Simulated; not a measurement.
**BaTiO3: energy against total moment**

Wanted: the fixed-spin-moment curve of BaTiO3 at one geometry. BaTiO3 is taken in its deposited structure (space group R3m), 5 atoms in the cell. Source: COD entry 9016152, which need not be the ambient phase.

Program: an electronic-structure code. Level of theory: DFT PBE+U, PAW, plane waves, scalar-relativistic; U − J = 6.6 eV on Ti d. These are calculated values, not measurements.

**1. Starting point**

Symmetry: R3m, No. 160, trigonal system. Conventional cell: a = 5.655 Å, b = 5.655 Å, c = 6.955 Å, α = 90.00°, β = 90.00°, γ = 120.00°. Ba (site symmetry 3m) is surrounded by 12 O at 2.79 to 2.89 Å. Ti (site symmetry 3m) is surrounded by 6 O at 1.87 to 2.14 Å. 

Coordinates:

```cif
data_structure
_symmetry_space_group_name_H-M 'R3m:H'
_symmetry_Int_Tables_number 160
_cell_length_a 5.6547
_cell_length_b 5.6547
_cell_length_c 6.9552
_cell_angle_alpha 90.000
_cell_angle_beta 90.000
_cell_angle_gamma 120.000
_cell_volume 192.60
loop_
_atom_site_label
_atom_site_type_symbol
_atom_site_symmetry_multiplicity
_atom_site_Wyckoff_symbol
_atom_site_fract_x
_atom_site_fract_y
_atom_site_fract_z
_atom_site_occupancy
Ba1 Ba 3 a 0.00000 0.00000 0.00000 1
Ti1 Ti 3 a 0.33333 0.66667 0.15117 1
O1 O 9 b 0.49703 0.99407 0.01157 1
```

In tables a label like O5 counts atoms in the order of input.yaml; a structure file may count by element.

Each fixed run starts with its moment spread in parallel over the d and f atoms; the search for lower states is off.

Site moments are integrals over atomic spheres and don't add up to the total.

**2. Usual moment, free total moment**

The input, input.yaml:

```yaml
crystal:
  lattice:
    - [2.82736578, 1.6323804, 2.31839281]
    - [-2.82736578, 1.6323804, 2.31839281]
    - [0.0, -3.26476079, 2.31839281]
  atoms:
    - { symbol: Ba, position: [0.0, 0.0, 0.0] }
    - { symbol: Ti, position: [0.4845, 0.4845, 0.4845], spin: 1.0 }
    - { symbol: O, position: [0.5086, 0.5086, 0.0175] }
    - { symbol: O, position: [0.0175, 0.5086, 0.5086] }
    - { symbol: O, position: [0.5086, 0.0175, 0.5086] }
magnetization:
  spin_polarized: true
hamiltonian:
  xc: pbe
  pseudopotentials: { kind: paw }
  hubbard: { sites: [{ species: Ti, l: d, u_eff: 6.6 }] }
basis:
  ecutwfc: 420
kpoints:
  mp_grid: { grid: [5, 5, 5] }
scf:
  occupations: { method: fermi_dirac, width: 0.03 }
  lower_state_search: "off"
output:
  forces: true
  stress: true
  write_density: true
  write_potential: true
  elf: true
  volumetric_format: npy
```

On the command line:

```console
dft run input.yaml --threads 2 --pin off --max-ram 5120MiB --backend cpu --events-out ev --progress --plain --runs-dir out
```

The program printed:

```text
Ba: projections on atomic orbitals take those of the free atom [Kr 4d10] 5s2 5p6 6s2, of charge +0.00 (hamiltonian.pseudopotentials.projection_atoms); the dataset's partial waves leave at most 9.7e-6 of an orbital's norm unspanned inside its sphere
Ti: projections on atomic orbitals take those of the free atom [Ne] 3s2 3p6 3d2 4s2, of charge +0.00 (hamiltonian.pseudopotentials.projection_atoms); the dataset's partial waves leave at most 4.1e-7 of an orbital's norm unspanned inside its sphere
O: projections on atomic orbitals take those of the free atom [He] 2s2 2p4, of charge +0.00 (hamiltonian.pseudopotentials.projection_atoms); the dataset's partial waves leave at most 1.9e-8 of an orbital's norm unspanned inside its sphere
Engine: dft, aarch64-unknown-linux-gnu
Pseudopotentials: kind: paw
Pseudopotential: Ba, paw, valence charge 10, recommended cutoff 420 eV (normal), Ba.paw
Pseudopotential: Ti, paw, valence charge 12, recommended cutoff 420 eV (normal), Ti.paw
Pseudopotential: O, paw, valence charge 6, recommended cutoff 420 eV (normal), O.paw
Functional definition: PBE
  parameter kappa = 0.804
  parameter beta = 0.06672455060314922
  exchange = pbe_x(kappa = kappa, mu = beta*pi^2/3)
  correlation = pbe_c(beta = beta)
Crystal: 5 atoms, lattice volume = 64.201 Å³
Basis set: ecut = 420 eV, 1237 PW (Γ), exchange–correlation on 54×54×54 points (8 copies of the dense FFT grid, shifted against one another)
Bands: 26, of which v1, the nominal top of the filled ones, is band 20 counted from 1 (19 counted from 0)
Symmetry: 6 space group operations
Space group: R3m (ITA 160), of the structure as read, at distance tolerance 4.0e-5 Å
Magnetic group: BNS 160.65 (UNI 1295), of the structure as read, at distance tolerance 4.0e-5 Å
k-points: 19 of 125 (time reversal used)
Non-local potential: Ba, projectors of the file, l = 0: 3, l = 1: 2, l = 2: 2, l = 3: 2
Non-local potential: Ti, projectors of the file, l = 0: 3, l = 1: 2, l = 2: 3, l = 3: 1
Non-local potential: O, projectors of the file, l = 0: 2, l = 1: 2, l = 2: 1
PAW form: soft (Blöchl's): semilocal exchange-correlation on the pseudo side does not see the compensation charge
PAW one-centre angular grid: Ba, 194 points (default); XC on 64 Gauss nodes
PAW one-centre angular grid: Ti, 590 points (default); XC on 64 Gauss nodes
PAW one-centre angular grid: O, 110 points (default); XC on 64 Gauss nodes
Initial density: superposition of atomic densities (chi_scale 0.1, normalization cell, long waves kept (reshape's long-wave potential 0.00 eV rms))
Starting moments: Σ|m| = 1 μB on 1 of 5 sites
Initial wavefunctions: pseudopotential atomic-orbital guess
Functional: x = pbe(κ = 0.804, μ = 0.2195149727645171), c = pbe(β = 0.06672455060314922)
SCF iter   1: F=—  HF=-10154.474903 eV  |F-HF|=—  |Δ(HF+E_count)|=         —  Δρ=5.66e-2 (↑5.66e-2 ↓2.71e-2)  dr2=4.11e0  dr2_m=5.21e-1  M=0.000 μB ∫|m|=0.410 μB  β_m=0.30  ethr=3.10e-3  ⟨swp⟩=8.4  Hψ=5638  notcnv=0
preconditioner: auto → Resta (q_TF=auto, 2.521 Å⁻¹)  ε∞=4.9  [insulator: Δε(μ)=3.748 eV  Ē_g=12.863 eV  σ=0.030 eV  W_gap=1.00  n_scr=18 (ndim 8)  ℏωp=25.4 eV  f_vac=0.000  D(μ)=0.00/eV (n_scr^D=0)  ε∞_Penn≈4.9]
spin=Collinear: Resta preconditioning applied to the charge; magnetization (m = ρ↑ − ρ↓) channel mixes plain (no charge-response kernel on spin).
SCF iter   2: F=—  HF=-10153.990644 eV  |F-HF|=—  |Δ(HF+E_count)|=   4.84e-1  Δρ=3.59e-2 (↑3.59e-2 ↓2.07e-2)  dr2=1.57e0  dr2_m=2.50e-1  M=0.000 μB ∫|m|=0.413 μB  β_m=0.30  ethr=3.10e-3  ⟨swp⟩=3.5  Hψ=2144  notcnv=0  defer=58
SCF iter   3: F=—  HF=-10153.784703 eV  |F-HF|=—  |Δ(HF+E_count)|=   2.06e-1  Δρ=2.02e-2 (↑1.50e-2 ↓2.02e-2)  dr2=2.58e-1  dr2_m=1.11e-1  M=0.000 μB ∫|m|=0.449 μB  β_m=0.30  ethr=3.10e-3  ⟨swp⟩=4.2  Hψ=2591  notcnv=0  defer=65
SCF iter   4: F=—  HF=-10153.830642 eV  |F-HF|=—  |Δ(HF+E_count)|=   4.59e-2  Δρ=1.53e-2 (↑1.53e-2 ↓1.08e-2)  dr2=1.60e-1  dr2_m=7.48e-2  M=0.000 μB ∫|m|=0.345 μB  β_m=0.30  ethr=6.45e-4  ⟨swp⟩=3.1  Hψ=2100  notcnv=0  defer=63
SCF iter   5: F=—  HF=-10153.881379 eV  |F-HF|=—  |Δ(HF+E_count)|=   5.07e-2  Δρ=1.48e-2 (↑5.03e-3 ↓1.48e-2)  dr2=1.88e-1  dr2_m=3.45e-2  M=0.000 μB ∫|m|=0.349 μB  β_m=0.30  ethr=4.00e-4  ⟨swp⟩=3.6  Hψ=2105  notcnv=0  defer=63
SCF iter   6: F=—  HF=-10153.875447 eV  |F-HF|=—  |Δ(HF+E_count)|=   5.93e-3  Δρ=8.81e-3 (↑8.81e-3 ↓5.08e-3)  dr2=1.25e-2  dr2_m=2.75e-2  M=0.000 μB ∫|m|=0.268 μB  β_m=0.30  ethr=4.00e-4  ⟨swp⟩=3.1  Hψ=2258  notcnv=0  defer=63
SCF iter   7: F=—  HF=-10153.887329 eV  |F-HF|=—  |Δ(HF+E_count)|=   1.19e-2  Δρ=5.59e-3 (↑5.15e-3 ↓5.59e-3)  dr2=8.92e-4  dr2_m=1.67e-2  M=0.000 μB ∫|m|=0.236 μB  β_m=0.30  ethr=3.12e-5  ⟨swp⟩=2.9  Hψ=2034  notcnv=0  defer=61
SCF iter   8: F=—  HF=-10153.897247 eV  |F-HF|=—  |Δ(HF+E_count)|=   9.92e-3  Δρ=4.65e-3 (↑4.65e-3 ↓4.10e-3)  dr2=2.56e-4  dr2_m=1.13e-2  M=0.000 μB ∫|m|=0.200 μB  β_m=0.30  ethr=2.23e-6  ⟨swp⟩=2.2  Hψ=1766  notcnv=0  defer=61
Mixer restart at iter 8: flushing history
spin-set hold released at iteration 8 (site moments contracting): the magnetisation degrees of freedom join the quasi-Newton model from the next iteration; the mixer history was flushed
SCF iter   9: F=—  HF=-10153.903549 eV  |F-HF|=—  |Δ(HF+E_count)|=   6.30e-3  Δρ=3.62e-3 (↑3.62e-3 ↓3.57e-3)  dr2=2.13e-5  dr2_m=7.60e-3  M=0.000 μB ∫|m|=0.172 μB  β_m=0.54  ethr=6.40e-7  ⟨swp⟩=2.3  Hψ=1423  notcnv=0  defer=61
SCF iter  10: F=—  HF=-10153.916120 eV  |F-HF|=—  |Δ(HF+E_count)|=   1.26e-2  Δρ=2.03e-3 (↑2.03e-3 ↓6.40e-4)  dr2=1.33e-3  dr2_m=9.98e-4  M=0.000 μB ∫|m|=0.067 μB  β_m=0.59  ethr=5.32e-8  ⟨swp⟩=3.7  Hψ=2553  notcnv=0  defer=61
SCF iter  11: F=—  HF=-10153.917158 eV  |F-HF|=—  |Δ(HF+E_count)|=   1.04e-3  Δρ=7.77e-4 (↑5.78e-4 ↓7.77e-4)  dr2=3.91e-5  dr2_m=2.63e-4  M=0.000 μB ∫|m|=0.026 μB  β_m=0.80  ethr=5.32e-8  ⟨swp⟩=2.9  Hψ=2191  notcnv=0  defer=61
SCF iter  12: F=—  HF=-10153.917409 eV  |F-HF|=—  |Δ(HF+E_count)|=   2.51e-4  Δρ=1.77e-4 (↑1.77e-4 ↓5.74e-5)  dr2=1.86e-5  dr2_m=5.52e-6  M=0.000 μB ∫|m|=0.004 μB  β_m=0.90  ethr=5.32e-8  ⟨swp⟩=2.9  Hψ=1845  notcnv=0  defer=61
SCF iter  13: F=—  HF=-10153.917412 eV  |F-HF|=—  |Δ(HF+E_count)|=   3.23e-6  Δρ=2.41e-5 (↑1.07e-5 ↓2.41e-5)  dr2=2.42e-7  dr2_m=1.03e-7  M=0.000 μB ∫|m|=0.000 μB  β_m=0.95  ethr=4.65e-8  ⟨swp⟩=1.6  Hψ=1216  notcnv=0  defer=61
SCF iter  14: F=—  HF=-10153.917412 eV  |F-HF|=—  |Δ(HF+E_count)|=   2.46e-7  Δρ=7.37e-6 (↑7.37e-6 ↓5.93e-6)  dr2=1.35e-7  dr2_m=1.11e-9  M=0.000 μB ∫|m|=0.000 μB  β_m=0.91  ethr=2.50e-10  ⟨swp⟩=15.8  Hψ=8295  notcnv=0
iter 15 did not close the SCF: its close was put off for a magnetic moment that had not settled (scf_convergence_deferred on its scf_iter line)
SCF iter  15: F=-10153.917412 eV  HF=-10153.917412 eV  |F-HF|=5.03e-9  |Δ(HF+E_count)|=   2.57e-8  Δρ=1.97e-6 (↑1.97e-6 ↓1.85e-6)  dr2=7.05e-9  dr2_m=1.64e-10  M=0.000 μB ∫|m|=0.000 μB  β_m=0.88  ethr=2.50e-10  ⟨swp⟩=8.2  Hψ=6307  notcnv=0
SCF iter  16: F=-10153.917412 eV  HF=-10153.917412 eV  |F-HF|=6.33e-10  |Δ(HF+E_count)|=  6.29e-10  Δρ=6.77e-7 (↑6.77e-7 ↓5.68e-7)  dr2=9.34e-10  dr2_m=1.47e-11  M=0.000 μB ∫|m|=0.000 μB  ethr=1.76e-11  ⟨swp⟩=5.0  Hψ=5397  notcnv=0
WARN: the starting moments were not kept: the SCF closed with an absolute magnetisation of 6.6e-6 μB, where they sum to 1 μB in size (1 site). That is at most 0.1 of that sum. Measured as dr2_m measures the in/out step, that magnetisation stands 1.0e-11 eV from none, at or under the dr2_threshold of 1.0e-7 eV: it is no larger than a step whose dr2_m would equal this threshold. The system may hold no moment; this SCF shows only that its start led to no more than that. To try another start: raise the starting moments (crystal.atoms[].spin, magnetization.per_species, magnetization.initial_magnetization, or on a non-collinear deck that types none of these the spinor_matrix: blocks that start its atoms; where the total moment is fixed, keep their sum and leave initial_magnetization as it is; typed ones take the place of any that the run laid by itself, positive ones on a crystal's lanthanoids without a Hubbard term where scf.initial_density.shell_occupations: [] is typed) or, if the notice of its spin-set hold's release reads "site moments contracting" or "site moments show no strong build", lengthen the hold (scf.mixing.spin_hold: { on: { confirm: 4 } }). Each may lead to a state that holds a moment. A second SCF, from the converged charge density, with the starting moments and any scf.initial_density.shell_occupations laid on it anew, would have followed, and was not run: the deck does not ask for one (magnetization.retry_lost_moments is false, the default). To let it run, set magnetization.retry_lost_moments: true and run the deck again, where that key's refused combinations let it; where memory then withholds it, that run's warning says so.
SCF 1 converged in 16 iterations: F = -10153.917412 eV  dr2 = 9.34e-10
SCF converged after 16 iterations
Magnetization: 0.0000 μB (20.0000 up, 20.0000 down)
Absolute magnetization: 0.0000 μB (∫|ρ↑−ρ↓|, with the PAW one-centre terms)
Spin contamination: 0.0000 ħ² per cell (⟨S²⟩ above its minimum at these occupations)
Per-site moments (μB) at R_I (Å): [(3.576816496795474e-8, 1.1497410325298205), (1.2543170754321012e-6, 0.7731902970260968), (-8.87233778764273e-7, 0.7731902970260968), (-8.872337786452714e-7, 0.7731902970260968), (-8.8723377869873e-7, 0.7731902970260968)]
Free energy (F): -10153.917412 eV
Harris-Foulkes:  -10153.917412 eV  (|F-HF|=6.33e-10)
Internal energy: -10153.917412 eV  (E = F + TS)
E sigma→0 (E₀):  -10153.917412 eV
Fermi energy:    12.069534 eV
--- Per-component energies (eV) ---
  E_band       = -143.679664
  E_kinetic    = 972.193713
  E_local      = -2108.924470  (includes V_loc(G=0)·N_el)
  E_nonlocal   = 201.609724
  E_hartree    = 821.407051
  E_xc         = -492.484842
  E_vxc        = -547.447405  (∫ρ·V_xc dr)
  E_hubbard    = 5.351547  (on-site DFT+U / exact-exchange correction)
  E_vhub       = 3.766125  (the Hubbard potential's part of the band-sum identity)
  E_paw        = -6743.863025  (= ΣΔE_a)
  E_vpaw       = -307.699202  (= ΣTr[D̂ρ^β])
  E_aug_tail   = 0.007397  (compensation charges beyond the density's cutoff)
  E_ewald      = -2809.214507
  E_smearing   = -0.000000  (= −TS)
  E_closure    = -0.000000  (closes the sum)
  Σ components = -10153.917412   (vs F -10153.917412, Δ=0.00e0)
--- Forces (eV/Å), atoms counted from 1 ---
  atom   1  Ba    -0.00000000    -0.00000000    -0.17594783
  atom   2  Ti     0.00000000     0.00000000     0.90807100
  atom   3  O      0.00000000     0.40488827    -0.24403746
  atom   4  O     -0.35064353    -0.20244413    -0.24403746
  atom   5  O      0.35064353    -0.20244413    -0.24403746
  max |Σ_I F_I| component: 1.08e-5 eV/Å
--- Stress (GPa, compression-positive) ---
        7.667382      -0.000000       0.000000
       -0.000000       7.667382      -0.000000
        0.000000      -0.000000       7.313639
  P = ⅓ Tr σ = 7.5495 GPa (75.495 kbar)
--- Band table (eV; the first three rows and the last of 38) ---
  k-point 0 ↑: bands = ["-47.5331", "-23.7214", "-23.7075", "-23.7075", "-14.1958", "-6.3616", "-5.5128", "-5.5128", "0.6031", "0.6034", "0.6034", "8.1265", "8.1265", "8.1282", "9.2336", "9.2336", "9.4121", "10.0900", "10.1109", "10.1109", "13.6979", "13.6979", "13.8185", "14.6524", "14.6524", "15.6673"]
  k-point 1 ↑: bands = ["-47.5328", "-23.7291", "-23.7129", "-23.7069", "-14.1550", "-6.3878", "-5.5148", "-5.5038", "0.6692", "0.6699", "0.7497", "7.5196", "8.0221", "8.0358", "8.9290", "8.9909", "9.2024", "9.4742", "9.9424", "10.0039", "13.7460", "14.0464", "14.0934", "14.6960", "15.4723", "16.3129"]
  k-point 2 ↑: bands = ["-47.5315", "-23.7497", "-23.7139", "-23.7059", "-14.0873", "-6.5050", "-5.4890", "-5.4280", "0.7813", "0.7847", "0.9814", "6.6595", "7.7490", "7.7643", "8.5795", "8.5976", "8.9914", "9.0384", "9.6407", "9.6562", "13.8147", "14.6243", "14.6945", "14.8190", "16.2449", "17.4455"]
  k-point 18 ↓: bands = ["-47.5312", "-23.7533", "-23.7399", "-23.7397", "-13.9420", "-5.6523", "-5.4895", "-5.4833", "0.0782", "0.0822", "0.2678", "6.0990", "6.9519", "6.9740", "8.0844", "8.3862", "8.4214", "10.2621", "10.2757", "10.3898", "15.0435", "15.1667", "15.1839", "17.2194", "17.2749", "17.8666"]
Occupation matrices written to <dir>
```

Run time: 8.8 s. Hardware: 2 threads of Arm Neoverse V2, shared host; peak memory 0.42 GiB.

Moments: Ti2 0.00 μB; total 0.00 μB per cell.

The maps below are laid out on this run's own conventional cell (a, b, c = 5.655, 5.655, 6.955 Å).

Density in a lattice plane of the grid's cell (edges 5.65 and 6.96 Å, at 0.000 of the third edge), which holds Ba and Ti and O.

Ten even steps from ' ' (0.04 e/Å³) to '@' (9.89 e/Å³):
```
  ....          ..::==::..          ....
......                              ....
                                        
                                        
                                        
                                        
                                        
..                                      
**==..                              ..==
@@%%--                              --%%
@@##--                              --##
--::..                              ..::
                                        
                                        
                                        
                                        
                                        
......            ......            ....
  ....          ..==**==..          ....
    ....        ::++##++::        ....  
```
Columns run along the first of these edges and rows up along the second, over one cell in 20 and 20 even steps from the bottom left corner. Atoms in the plane (fractional): Ba at (0.00, 0.00), Ti at (1.00, 0.48), O at (0.50, 0.01).

ELF in the same plane.

Ten even steps from '0' (0.00) to '9' (0.87):
```
14997116998996117994
89983003688863003899
88630000134310000368
21011321000001231101
00136764100014676310
00258885200025888520
00157875200025787510
33124653100013564213
67611111000001111167
03730000000000000373
25622442000002442265
76326774100014776236
11158885100015888511
00258874100014788520
00135642000002465310
22101110011100111012
98730001466641000378
89983015899985103899
14997127986897217994
00798128963698218970
```
Columns run along the first of these edges and rows up along the second, over one cell in 20 and 20 even steps from the bottom left corner. Atoms in the plane (fractional): Ba at (0.00, 0.00), Ti at (1.00, 0.48), O at (0.50, 0.01).

Both are smooth fields of the valence electrons: close to the nuclei they are not physical.

Maxima of ELF outside the ion cores: 0.83 in the shell around O, 0.6 Å from O; 0.83 beside O, off the lines to its neighbours, 0.7 Å from O.

**3. Total moment fixed at 0 μB**

input.yaml: that of step 2 with these lines changed.

```diff
@@ -7,3 +7,3 @@
     - { symbol: Ba, position: [0.0, 0.0, 0.0] }
-    - { symbol: Ti, position: [0.4845, 0.4845, 0.4845], spin: 1.0 }
+    - { symbol: Ti, position: [0.4845, 0.4845, 0.4845] }
     - { symbol: O, position: [0.5086, 0.5086, 0.0175] }
@@ -13,2 +13,4 @@
   spin_polarized: true
+  initial_magnetization: 0
+  spin_locking: { lock_magnetization: hard }
 hamiltonian:
@@ -24,2 +26,3 @@
   lower_state_search: "off"
+  max_iter: 150
 output:
@@ -27,5 +30 @@
   stress: true
-  write_density: true
-  write_potential: true
-  elf: true
-  volumetric_format: npy
```

On the command line:

```console
dft run input.yaml --threads 2 --pin off --max-ram 5120MiB --backend cpu --events-out ev --progress --plain --runs-dir out
```

The program printed (excerpt; [...] marks lines left out):

```text
Warning: output.stress: scf.convergence.dr2_threshold = 1e-7 eV (the SCF's general default) is looser than the 5e-10 eV advised for a printed stress (1e-10 eV for each atom of the cell: 5). What an SCF threshold leaves in a stress goes as its square root, and in the free energy as the [...]
[... 15 lines as in an earlier run ...]
Bands: 25, of which v1, the nominal top of the filled ones, is band 20 counted from 1 (19 counted from 0)
[... 13 lines as in an earlier run ...]
SCF iter   1: F=—  HF=-10154.888338 eV  |F-HF|=—  |Δ(HF+E_count)|=         —  Δρ=3.36e-2 (↑3.36e-2 ↓3.36e-2)  dr2=4.30e0  dr2_m=0.00e0  M=0.000 μB ∫|m|=0.000 μB  β_m=0.30  ethr=3.10e-3  ⟨swp⟩=7.9  Hψ=2681  notcnv=0
[...]
[... 1 line as in an earlier run ...]
[...]
SCF iter   9: F=-10153.917412 eV  HF=-10153.917412 eV  |F-HF|=7.95e-9  |Δ(HF+E_count)|=   9.67e-8  Δρ=1.46e-6 (↑1.46e-6 ↓1.46e-6)  dr2=4.77e-9  dr2_m=0.00e0  M=0.000 μB ∫|m|=0.000 μB  ethr=2.50e-10  ⟨swp⟩=11.5  Hψ=2774  notcnv=0
[...]
SCF converged after 9 iterations
[...]
Magnetization: 0.0000 μB (20.0000 up, 20.0000 down)
Absolute magnetization: 0.0000 μB (∫|ρ↑−ρ↓|)
Spin contamination: 0.0000 ħ² per cell (⟨S²⟩ above its minimum at these occupations)
Per-site moments (μB) at R_I (Å): [(0.0, 1.1497410325298205), (0.0, 0.7731902970260968), (0.0, 0.7731902970260968), (0.0, 0.7731902970260968), (0.0, 0.7731902970260968)]
Free energy (F): -10153.917412 eV
[...]
E sigma→0 (E₀):  -10153.917412 eV
Fermi energy:    12.069511 (↑ 12.069511, ↓ 12.069511) eV
[...]
--- Forces (eV/Å), atoms counted from 1 ---
  atom   1  Ba    -0.00000000    -0.00000000    -0.17592816
  atom   2  Ti     0.00000000     0.00000000     0.90804404
  atom   3  O      0.00000000     0.40485762    -0.24401994
  atom   4  O     -0.35061698    -0.20242881    -0.24401994
  atom   5  O      0.35061698    -0.20242881    -0.24401994
[...]
--- Stress (GPa, compression-positive) ---
        7.667399       0.000000       0.000000
       -0.000000       7.667399      -0.000000
        0.000000      -0.000000       7.313726
  P = ⅓ Tr σ = 7.5495 GPa (75.495 kbar)
Occupation matrices written to <dir>
```

It took 2.9 s on 2 threads of Arm Neoverse V2, shared host; peak memory 0.41 GiB.

Moments: Ti2 0.00 μB; total 0.00 μB per cell; the free energy is that of step 2 within 0.5 meV.

(Continued in part 2 of 2.)
